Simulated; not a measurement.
## Molecular dynamics of AlH3

Input file:

```yaml
crystal:
  lattice:
    - [-4.31154, -2.489269, 3.82296]
    - [4.31154, -2.489269, 3.82296]
    - [0.0, 4.978538, 3.82296]
  atoms:
    - { symbol: Al, position: [-0.00446812, 0.0049278, 0.02167266] }
    - { symbol: Al, position: [0.52247494, 0.4892264, 0.50108483] }
    - { symbol: H, position: [0.48577222, 0.58294932, 0.73432657] }
    - { symbol: H, position: [0.75911718, 0.39769962, 0.53695677] }
    - { symbol: H, position: [0.58313901, 0.74839539, 0.40580675] }
    - { symbol: H, position: [0.63918997, 0.43658763, 0.23865968] }
    - { symbol: H, position: [0.26481559, 0.55923959, 0.41119724] }
    - { symbol: H, position: [0.45404945, 0.22937819, 0.57173565] }
    - { symbol: Al, position: [0.47208625, 0.4810546, 0.01253317] }
    - { symbol: Al, position: [-0.02381309, -0.01495795, 0.51629548] }
    - { symbol: H, position: [0.85635219, 0.04352075, 0.76542712] }
    - { symbol: H, position: [0.24338006, 0.92747259, 0.57977342] }
    - { symbol: H, position: [0.06420032, 0.24885701, 0.52720218] }
    - { symbol: H, position: [0.08393892, 0.92156944, 0.25967631] }
    - { symbol: H, position: [0.74291832, 0.10805707, 0.48059073] }
    - { symbol: H, position: [1.04066886, 0.7576, 0.66829417] }
    - { symbol: Al, position: [0.50912248, 0.00636535, 0.50375393] }
    - { symbol: Al, position: [-0.00140747, 0.47653642, -0.00074333] }
    - { symbol: H, position: [0.86972761, 0.55952052, 0.27836648] }
    - { symbol: H, position: [0.22687526, 0.38172129, 0.09485672] }
    - { symbol: H, position: [0.03885942, 0.73406315, 0.99662392] }
    - { symbol: H, position: [0.03093666, 0.41087937, 0.75968732] }
    - { symbol: H, position: [0.73125007, 0.56734833, 0.93355404] }
    - { symbol: H, position: [0.8766146, 0.2372157, 0.08351236] }
    - { symbol: Al, position: [-0.00574152, 0.51505169, 0.4892766] }
    - { symbol: Al, position: [0.52654995, 0.04627256, -0.05150542] }
    - { symbol: H, position: [0.45234925, 0.07862787, 0.25653356] }
    - { symbol: H, position: [0.75748086, 0.94569052, 0.11315704] }
    - { symbol: H, position: [0.57066183, 0.29177746, 0.88148896] }
    - { symbol: H, position: [0.59055589, 0.91880373, 0.73326009] }
    - { symbol: H, position: [0.26158731, 0.01685658, 0.92028547] }
    - { symbol: H, position: [0.51465793, 0.77633438, -0.02668137] }
basis:
  ecutwfc: 420.0
kpoints:
  mp_grid: { grid: [2, 2, 2] }
hamiltonian:
  xc: pbesol
scf:
  occupations: { method: fermi_dirac, width: 0.05 }
  lower_state_search: "off"
md:
  timestep: 0.75
  n_steps: 400
  ensemble: nvt_langevin
  temperature: 1920.0
  initial_velocities: maxwell_boltzmann
  seed: 797175
  friction: 0.05
```

Command:

```bash
$ dft run input.yaml --threads 1 --pin off --max-ram 3072MiB --backend cpu --events-out ev --progress --plain --runs-dir out
```

It goes on from the last frame of an earlier run, with new velocities.

Output, in part (step lines):

```
md step     0: t =     0.00 fs  T =  1860.0 K  F+E_penalty+E_count = -4566.45555676 eV  E_kin = 7.693555 eV  (7 SCF iters)
md step     1: t =     0.75 fs  T =  1926.8 K  F+E_penalty+E_count = -4566.48236011 eV  E_kin = 7.969697 eV  (6 SCF iters)
md step     2: t =     1.50 fs  T =  1727.1 K  F+E_penalty+E_count = -4566.20800096 eV  E_kin = 7.143922 eV  (6 SCF iters)
md step     3: t =     2.25 fs  T =  1543.2 K  F+E_penalty+E_count = -4565.74688760 eV  E_kin = 6.383115 eV  (6 SCF iters)
md step     4: t =     3.00 fs  T =  1323.7 K  F+E_penalty+E_count = -4565.25072418 eV  E_kin = 5.475316 eV  (6 SCF iters)
md step     5: t =     3.75 fs  T =  1267.7 K  F+E_penalty+E_count = -4564.84564658 eV  E_kin = 5.243818 eV  (5 SCF iters)
md step     6: t =     4.50 fs  T =  1267.0 K  F+E_penalty+E_count = -4564.55755544 eV  E_kin = 5.240850 eV  (6 SCF iters)
md step     7: t =     5.25 fs  T =  1334.6 K  F+E_penalty+E_count = -4564.37247725 eV  E_kin = 5.520488 eV  (6 SCF iters)
[... lines left out ...]
```

The steps, from the saved trajectory:

```
time (fs)  T (K)  potential energy less start (eV)
      0.0   1860                             0.000
      9.8   1762                             1.492
     19.5   1988                             1.945
     29.2   1768                             1.223
     39.0   1587                             1.625
     48.8   1378                             2.756
     58.5   1554                             4.849
     68.2   1649                             4.169
     78.0   1514                             4.560
     87.8   1962                             5.336
     97.5   2064                             5.566
    107.2   2230                             3.804
    117.0   1965                             4.063
    126.8   1423                             5.334
    136.5   1729                             3.822
    146.2   1345                             5.137
    156.0   1811                             4.365
    165.8   2041                             5.499
    175.5   1578                             5.634
    185.2   1917                             4.839
    195.0   1745                             6.315
    204.8   2030                             4.829
    214.5   1935                             5.256
    224.2   2169                             5.531
    234.0   1424                             7.222
    243.8   1585                             7.252
    253.5   1582                             7.595
    263.2   1800                             8.675
    273.0   1580                             9.415
    282.8   1754                             8.457
    292.5   1778                             8.897
```

The run went to its last step. A run of 0.3 ps of so small a system gives no equilibrium averages.

Mean squared displacements from the first frame to the last, about the centre of mass: Al 0.51 Å², H 1.84 Å².

Last frame:

```xyz
32
Lattice="-4.3115 -2.4893 3.8230 4.3115 -2.4893 3.8230 0.0000 4.9785 3.8230" Properties=species:S:1:pos:R:3
Al 0.569 0.058 -0.735
Al 0.368 -1.580 5.591
H 0.727 0.390 6.468
H -2.266 -0.068 6.306
H 0.556 -0.824 7.153
H -0.918 -0.843 4.966
H 2.219 -0.390 4.895
H 0.289 1.561 3.943
Al 0.673 -3.021 2.603
Al 0.677 2.604 1.550
H -4.207 1.813 5.420
H 4.095 0.649 6.954
H 0.930 -0.459 4.371
H 4.990 -1.410 4.628
H -1.802 0.185 4.970
H -1.006 -2.316 8.887
Al -1.152 1.282 3.413
Al 2.399 -1.188 1.304
H -3.033 -1.762 6.078
H 0.119 -1.417 3.299
H 3.209 4.162 6.534
H 2.309 2.035 5.553
H -0.969 0.578 7.850
H -3.506 -3.385 4.522
Al 2.501 1.184 3.616
Al -1.780 -1.096 1.196
H -1.027 -0.499 2.689
H 2.275 -4.844 6.554
H -0.428 2.833 5.290
H 2.103 0.175 7.064
H -1.138 4.793 3.492
H 0.839 -3.107 5.449
```

Time of the run: 7.9 min on 1 thread of AMD EPYC 9R45 96-Core Processor (Zen 5), with other jobs on the host, peak memory 0.55 GiB.
